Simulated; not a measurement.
# The first electron to leave Zn²⁺

Aim: remove one electron from each of the outer sub-shells of Zn²⁺ ([Ar] 3d10) in turn, let the ion relax, and find the cheapest removal. The parent's configuration is the lowest that an earlier search found at this level.

Method: scalar-relativistic Kohn-Sham, PBE, spin-polarised, spherical densities, finite nucleus; open shells are filled with parallel spins first. Code: a radial shooting solver on a logarithmic mesh, Libxc functionals.

2 further runs of the same task are left out: 2 set aside as unsound or not needed.

### 1 The atom as given

```
element            : zinc (Z = 30)
charge             : +2
electrons          : 28
configuration      : [Ar] 3d10
nuclear rms radius : 3.9283 fm
```

Outer shells as boxes (Hund's rule):

Zn²⁺
```
[Ar] core
3d [↑↓][↑↓][↑↓][↑↓][↑↓]
```

### 2 The parent, Zn²⁺

The parent was computed earlier with the same settings: E = -1794.968825 hartree. Its outer levels (eV):

```csv
level,occupation,energy (eV)
1s,2,-9546.7
2s,2,-1178.8
2p,6,-1024.6
3s,2,-150.11
3p,6,-104.31
3d,10,-30.856
```

### 3 Remove 3d: [Ar] 3d9

The run's settings:

```text
Z 30
configuration [Ar] 3d9
relativity scalar-relativistic
functional pbe,pbe
spin polarised
nucleus finite rms 3.9283 fm
c 137.035999084
```

### 4 Remove 3p: [Ne] 3s2 3p5 3d10

Input: that of step 3 with these lines changed.

```diff
@@ -1,3 +1,3 @@
 Z 30
-configuration [Ar] 3d9
+configuration [Ne] 3s2 3p5 3d10
 relativity scalar-relativistic
```

### 5 Remove 3s: [Ne] 3s1 3p6 3d10

The run's settings:

```text
Z 30
configuration [Ne] 3s1 3p6 3d10
relativity scalar-relativistic
functional pbe,pbe
spin polarised
nucleus finite rms 3.9283 fm
c 137.035999084
```

### 6 Remove 2p: [He] 2s2 2p5 3s2 3p6 3d10

The run's settings:

```text
Z 30
configuration [He] 2s2 2p5 3s2 3p6 3d10
relativity scalar-relativistic
functional pbe,pbe
spin polarised
nucleus finite rms 3.9283 fm
c 137.035999084
```

### 7 Ion rearranged (move 3d to 4s after a removal): [Ar] 3d8 4s1

The run's settings:

```text
Z 30
configuration [Ar] 3d8 4s1
relativity scalar-relativistic
functional pbe,pbe
spin polarised
nucleus finite rms 3.9283 fm
c 137.035999084
```

### 8 Ion rearranged (move 3d to 4p after a removal): [Ar] 3d8 4p1

Input: that of step 7 with these lines changed.

```diff
@@ -1,3 +1,3 @@
 Z 30
-configuration [Ar] 3d8 4s1
+configuration [Ar] 3d8 4p1
 relativity scalar-relativistic
```

What does the calculation give? Wanted: for each run, case; final configuration; Δ-SCF; −ε of the level emptied.

The runs gave:

```csv
case,final configuration,Δ-SCF (eV),−ε of the level emptied (eV)
remove 3d,[Ar] 3d9,40.241,30.856
ion rearranged (move 3d to 4s after a removal),[Ar] 3d8 4s1,56.501,-
ion rearranged (move 3d to 4p after a removal),[Ar] 3d8 4p1,66.055,-
remove 3p,[Ne] 3s2 3p5 3d10,114.56,104.31
remove 3s,[Ne] 3s1 3p6 3d10,160.54,150.11
remove 2p,[He] 2s2 2p5 3s2 3p6 3d10,1055.6,1024.6
```

**Reading.** The 3d electron leaves first, at 40.241 eV; the next cheapest, 3p, costs 114.56 eV. 3d is also the highest occupied level of the parent. NIST lists 39.723 eV (measured), between the same two configurations. Open shells are spherical and high-spin; term and fine-structure splittings are not resolved.

**Sources of the measured values.**

From NIST: ionisation energy of Zn²⁺ 39.7233 eV.

Time and hardware: 7 timed runs behind this took 0.1 to 0.13 s of wall time each (median 0.12 s), on one thread (processor not recorded).
